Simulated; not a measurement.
# CH4F2SSi: single points with varied inputs

Aim: run CH4F2SSi under a spread of inputs, and see what each costs and gives.

Method: the settings change from run to run; program: unnamed code, Gaussian basis.

**1. The molecule**

The geometry comes from an earlier relaxation with PBE0-D4 in a triple-zeta def2 set; it is a stationary point, not always the lowest conformer.

SMILES `CS[SiH](F)F`, 9 atoms, charge 0, spin multiplicity 1.

Atoms are counted from 1 here; the program's logs count them from 0.

Bond lengths: C1–S2 1.823 Å, C1–H6 1.089 Å, C1–H7 1.089 Å, C1–H8 1.089 Å, S2–Si3 2.093 Å, Si3–F4 1.589 Å, Si3–F5 1.589 Å, Si3–H9 1.471 Å. Angles: S2–C1–H6 106.2°, S2–C1–H7 110.8°, S2–C1–H8 110.8°, H6–C1–H7 109.2°, H6–C1–H8 109.2°, H7–C1–H8 110.5°, C1–S2–Si3 99.4°, S2–Si3–F4 111.3°, S2–Si3–F5 111.4°, S2–Si3–H9 110.2°, F4–Si3–F5 104.4°, F4–Si3–H9 109.7°, F5–Si3–H9 109.7°.

**2. HF/def2-mTZVP**

Options: atoms shaken by 0.08 Å, high accuracy.

Input file in.yaml:

```yaml
crystal:
  periodic: [false, false, false]
  atoms:
    - {symbol: C, position_ang: [0.157363, -0.897941, -1.170096]}
    - {symbol: S, position_ang: [0.625038, -0.877204, 0.622097]}
    - {symbol: Si, position_ang: [-0.017176, 0.881186, 1.188908]}
    - {symbol: F, position_ang: [-1.760136, 0.721065, 0.981898]}
    - {symbol: F, position_ang: [0.246755, 2.243334, 0.219429]}
    - {symbol: H, position_ang: [0.503590, -1.912830, -1.609653]}
    - {symbol: H, position_ang: [0.612498, -0.100345, -1.512570]}
    - {symbol: H, position_ang: [-0.921954, -0.891584, -1.119099]}
    - {symbol: H, position_ang: [0.271394, 1.013325, 2.630581]}
basis:
  gaussian: {orbitals: def2-mTZVP}
hamiltonian: {xc: {name: HF}}
accuracy: high
output: {forces: true}
```

Launch:

```
$ dft run in.yaml --threads 4 --pin off --events-out ev --progress --plain --max-ram 10444MiB
```

Log:

```text
Functional definition: HF
  name "HF"
  cite "Fock, Z. Phys. 61, 126 (1930) doi:10.1007/BF01340294"
  parent pbe
  exchange = exact_x
  correlation = 0
2266 factors; integrals over basis functions are off by at most 8.3e-9 eV
mean field evaluation 1: about -25187.1824 eV, gradient 4.2e1 eV
mean field evaluation 2: about -25187.2720 eV, gradient 4.2e1 eV
mean field evaluation 4: about -25190.6983 eV, gradient 3.0e0 eV
mean field evaluation 8: about -25190.7385 eV, gradient 2.2e-1 eV
mean field evaluation 16: about -25190.7387 eV, gradient 1.3e-8 eV
mean field -25190.73872533 eV, -925.7425732598 hartree, gradient 1.6e-8 eV, S^2 0.000000; 0 other end points of the search recorded, 0 dependent functions left out
the calculation of the forces begins
reference -25190.73872533 eV, -925.7425732598 hartree; 29, 29 occupied and 84, 84 virtual orbitals, 2266 factors
Total energy: -25190.73872533 eV, -925.7425732598 hartree
Atom 0 at     0.157363    -0.897941    -1.170096 Å, force    -1.831575    -5.886913     2.210156 eV/Å
Atom 1 at     0.625038    -0.877204     0.622097 Å, force     2.174330    -3.072771    -0.829805 eV/Å
Atom 2 at    -0.017176     0.881186     1.188908 Å, force    -5.425755     4.328736    -0.858482 eV/Å
Atom 3 at    -1.760136     0.721065     0.981898 Å, force     3.832773     0.879834     0.599635 eV/Å
Atom 4 at     0.246755     2.243334     0.219429 Å, force    -0.167315    -2.999829     2.218916 eV/Å
Atom 5 at     0.503590    -1.912830    -1.609653 Å, force    -0.487506     2.348736     0.811580 eV/Å
Atom 6 at     0.612498    -0.100345    -1.512570 Å, force     1.727866     3.508809    -2.675466 eV/Å
Atom 7 at    -0.921954    -0.891584    -1.119099 Å, force     0.179549     0.354479    -0.863555 eV/Å
Atom 8 at     0.271394     1.013325     2.630581 Å, force    -0.002366     0.538919    -0.612979 eV/Å
Dipole moment:     0.405900    -0.313375    -0.154682 e Å
```

Run time: 2.7 s. Hardware: 4 threads of AMD EPYC 7R43, shared host; peak memory 0.41 GiB.

Largest force 6.994 eV/Å, dipole 2.57 D.

**3. RPBE/def2-SVP**

Options: charge -1, multiplicity 2, the search for lower states set to off.

Input file in.yaml:

```yaml
crystal:
  periodic: [false, false, false]
  atoms:
    - {symbol: C, position_ang: [0.190581, -0.971667, -1.160863]}
    - {symbol: S, position_ang: [0.771305, -0.947198, 0.566507]}
    - {symbol: Si, position_ang: [-0.094106, 0.853042, 1.190968]}
    - {symbol: F, position_ang: [-1.671882, 0.831435, 1.003873]}
    - {symbol: F, position_ang: [0.394589, 2.071269, 0.295478]}
    - {symbol: H, position_ang: [0.584068, -1.886956, -1.600247]}
    - {symbol: H, position_ang: [0.576664, -0.115443, -1.711087]}
    - {symbol: H, position_ang: [-0.896936, -0.992844, -1.203278]}
    - {symbol: H, position_ang: [0.234217, 1.112061, 2.601549]}
basis:
  gaussian: {orbitals: def2-SVP}
total_charge: -1
magnetization: {spin_polarized: true, initial_magnetization: 1}
hamiltonian: {xc: {name: RPBE}}
scf: {lower_state_search: off}
output: {forces: true}
```

The command is unchanged.

Log, cut to the lines that bear on the results:

```text
Functional definition: RPBE
  name "RPBE"
  cite "Hammer, Hansen & Nørskov, Phys. Rev. B 59, 7413 (1999) doi:10.1103/PhysRevB.59.7413"
  cite "Perdew, Burke & Ernzerhof, Phys. Rev. Lett. 77, 3865 (1996) doi:10.1103/PhysRevLett.77.3865"
[...]
1087 factors; their error is unknown
[...]
mean field -25237.13278855 eV, -927.4475236364 hartree, gradient 1.4e-6 eV, S^2 0.751180; 0 other end points of the search recorded, 0 dependent functions left out
[...]
reference -25237.13282510 eV, -927.4475249794 hartree; 30, 29 occupied and 68, 69 virtual orbitals, 1087 factors
Total energy: -25237.13282510 eV, -927.4475249794 hartree
Atom 0 at     0.190581    -0.971667    -1.160863 Å, force    -0.403710    -0.234653    -1.575642 eV/Å
Atom 1 at     0.771305    -0.947198     0.566507 Å, force     0.760992     0.351284     2.815907 eV/Å
Atom 2 at    -0.094106     0.853042     1.190968 Å, force     1.887655    -2.758484     0.676528 eV/Å
Atom 3 at    -1.671882     0.831435     1.003873 Å, force    -3.195079     0.027814     0.230098 eV/Å
Atom 4 at     0.394589     2.071269     0.295478 Å, force     1.215191     2.670925    -1.281075 eV/Å
Atom 5 at     0.584068    -1.886956    -1.600247 Å, force     0.414344    -1.154438    -0.796660 eV/Å
Atom 6 at     0.576664    -0.115443    -1.711087 Å, force     0.223435     0.731000    -0.539257 eV/Å
Atom 7 at    -0.896936    -0.992844    -1.203278 Å, force    -0.922170     0.048375    -0.143638 eV/Å
Atom 8 at     0.234217     1.112061     2.601549 Å, force     0.019343     0.318177     0.613739 eV/Å
Dipole moment:    -0.101093     0.384121     0.374604 e Å
Checks for a lower state left out: stability, starts, cluster_reference, orbital_swaps, neighbouring_geometries, increment
```

Run time: 1.1 s. Hardware: 4 threads of AMD EPYC 7R43, shared host.

Largest force 3.410 eV/Å, ⟨S²⟩ 0.751.

**4. wB97M-V/6-31G**

Set apart from the defaults: unrestricted orbitals, atoms shaken by 0.08 Å, the search for lower states set to light.

Input file in.yaml:

```yaml
crystal:
  periodic: [false, false, false]
  atoms:
    - {symbol: C, position_ang: [0.284225, -1.145167, -1.226899]}
    - {symbol: S, position_ang: [0.851473, -0.998847, 0.500116]}
    - {symbol: Si, position_ang: [-0.123617, 1.003327, 1.061174]}
    - {symbol: F, position_ang: [-1.751837, 0.861312, 0.968240]}
    - {symbol: F, position_ang: [0.422430, 1.958124, 0.353588]}
    - {symbol: H, position_ang: [0.501178, -1.950819, -1.422834]}
    - {symbol: H, position_ang: [0.634507, -0.318970, -1.654636]}
    - {symbol: H, position_ang: [-0.955512, -1.057849, -1.106496]}
    - {symbol: H, position_ang: [0.288086, 1.168123, 2.653422]}
basis:
  gaussian: {orbitals: 6-31G}
magnetization: {spin_polarized: true, initial_magnetization: 0}
hamiltonian: {xc: {name: wB97M-V}}
scf: {lower_state_search: light}
output: {forces: true}
```

The command is unchanged.

Log, cut to the lines that bear on the results:

```text
Functional definition: wB97M-V
  name "wB97M-V"
  cite "Mardirossian & Head-Gordon, J. Chem. Phys. 144, 214110 (2016) doi:10.1063/1.4952647"
  cite "Becke, J. Chem. Phys. 107, 8554 (1997) doi:10.1063/1.475007"
  cite "Vydrov & Van Voorhis, J. Chem. Phys. 133, 244103 (2010) doi:10.1063/1.3521275"
  # Of w^i u^j: cxij and so on, Table III.
[...]
  gx(w, u) = 1 - cx + cx01*u + cx10*w
  gss(w, u) = css00 + css04*u^4 + css10*w + css20*w^2 + css43*w^4*u^3
  gos(w, u) = cos00 + cos10*w + (cos20 + cos21*u)*w^2 + (cos60 + cos61*u)*w^6
[...]
      + integral(e_c_pw_mod_opposite_spin*gos(b97_w_opposite, b97_u_opposite)) + vv10(b, c)
689 factors; integrals over basis functions are off by at most 2.2e-4 eV
273 factors; integrals over basis functions are off by at most 4.4e-6 eV
[...]
Total energy: -25238.11361793 eV, -927.4835684513 hartree
Atom 0 at     0.284225    -1.145167    -1.226899 Å, force    -9.856542    12.614397     6.840029 eV/Å
Atom 1 at     0.851473    -0.998847     0.500116 Å, force     0.063243     1.222772     2.305480 eV/Å
Atom 2 at    -0.123617     1.003327     1.061174 Å, force    -9.399274   -23.850729    19.495428 eV/Å
Atom 3 at    -1.751837     0.861312     0.968240 Å, force    -1.341295     0.155356    -0.443322 eV/Å
Atom 4 at     0.422430     1.958124     0.353588 Å, force    12.207926    22.739504   -16.988621 eV/Å
Atom 5 at     0.501178    -1.950819    -1.422834 Å, force     4.294985   -15.196506    -5.052965 eV/Å
Atom 6 at     0.634507    -0.318970    -1.654636 Å, force     1.483477     2.770838    -3.001558 eV/Å
Atom 7 at    -0.955512    -1.057849    -1.106496 Å, force     3.274955    -0.368057    -1.042887 eV/Å
Atom 8 at     0.288086     1.168123     2.653422 Å, force    -0.727474    -0.087575    -2.111583 eV/Å
Dipole moment:    -0.012706     0.188602    -0.240273 e Å
```

Wall time 6 s (4 threads of AMD EPYC 7R43, shared host); peak memory 0.38 GiB.

Largest force 32.207 eV/Å, dipole 1.47 D, ⟨S²⟩ 0.000.

**5. HF/cc-pVDZ**

Set apart from the defaults: charge -1, multiplicity 2, atoms shaken by 0.08 Å, high accuracy.

Input file in.yaml:

```yaml
crystal:
  periodic: [false, false, false]
  atoms:
    - {symbol: C, position_ang: [0.111955, -1.078676, -1.115500]}
    - {symbol: S, position_ang: [0.598482, -0.883760, 0.624536]}
    - {symbol: Si, position_ang: [-0.030586, 0.925306, 1.193427]}
    - {symbol: F, position_ang: [-1.658156, 0.677329, 0.988046]}
    - {symbol: F, position_ang: [0.487886, 2.074972, 0.302313]}
    - {symbol: H, position_ang: [0.564958, -1.914826, -1.606092]}
    - {symbol: H, position_ang: [0.616086, -0.087377, -1.725594]}
    - {symbol: H, position_ang: [-1.063440, -1.077691, -1.344150]}
    - {symbol: H, position_ang: [0.093734, 1.166129, 2.577326]}
basis:
  gaussian: {orbitals: cc-pVDZ}
total_charge: -1
magnetization: {spin_polarized: true, initial_magnetization: 1}
hamiltonian: {xc: {name: HF}}
accuracy: high
output: {forces: true}
```

Launched as before.

Log, cut to the lines that bear on the results:

```text
Functional definition: HF
  name "HF"
  cite "Fock, Z. Phys. 61, 126 (1930) doi:10.1007/BF01340294"
  parent pbe
[...]
2281 factors; integrals over basis functions are off by at most 4.0e-9 eV
[...]
mean field -25185.15391493 eV, -925.5373352632 hartree, gradient 1.9e-8 eV, S^2 0.763614; 0 other end points of the search recorded, 0 dependent functions left out
[...]
reference -25185.15391493 eV, -925.5373352632 hartree; 30, 29 occupied and 68, 69 virtual orbitals, 2281 factors
Total energy: -25185.15391493 eV, -925.5373352632 hartree
Atom 0 at     0.111955    -1.078676    -1.115500 Å, force    -2.022178     3.231828    -5.634781 eV/Å
Atom 1 at     0.598482    -0.883760     0.624536 Å, force     2.169887    -0.925583     2.397669 eV/Å
Atom 2 at    -0.030586     0.925306     1.193427 Å, force    -1.452256    -4.562361     2.173958 eV/Å
Atom 3 at    -1.658156     0.677329     0.988046 Å, force    -0.788149     1.214372     0.073775 eV/Å
Atom 4 at     0.487886     2.074972     0.302313 Å, force     1.209642     3.521542    -2.104058 eV/Å
Atom 5 at     0.564958    -1.914826    -1.606092 Å, force     0.427114    -1.293467    -0.438569 eV/Å
Atom 6 at     0.616086    -0.087377    -1.725594 Å, force    -1.740628    -2.786615     1.538939 eV/Å
Atom 7 at    -1.063440    -1.077691    -1.344150 Å, force     2.438240     0.029072     0.513150 eV/Å
Atom 8 at     0.093734     1.166129     2.577326 Å, force    -0.241673     1.571211     1.479918 eV/Å
Dipole moment:     0.035991     0.353247     0.092169 e Å
```

It took 5.5 s on 4 threads of AMD EPYC 7R43, shared host; peak memory 0.52 GiB.

Largest force 6.803 eV/Å, ⟨S²⟩ 0.764.

(Part 1 of 2 ends here.)
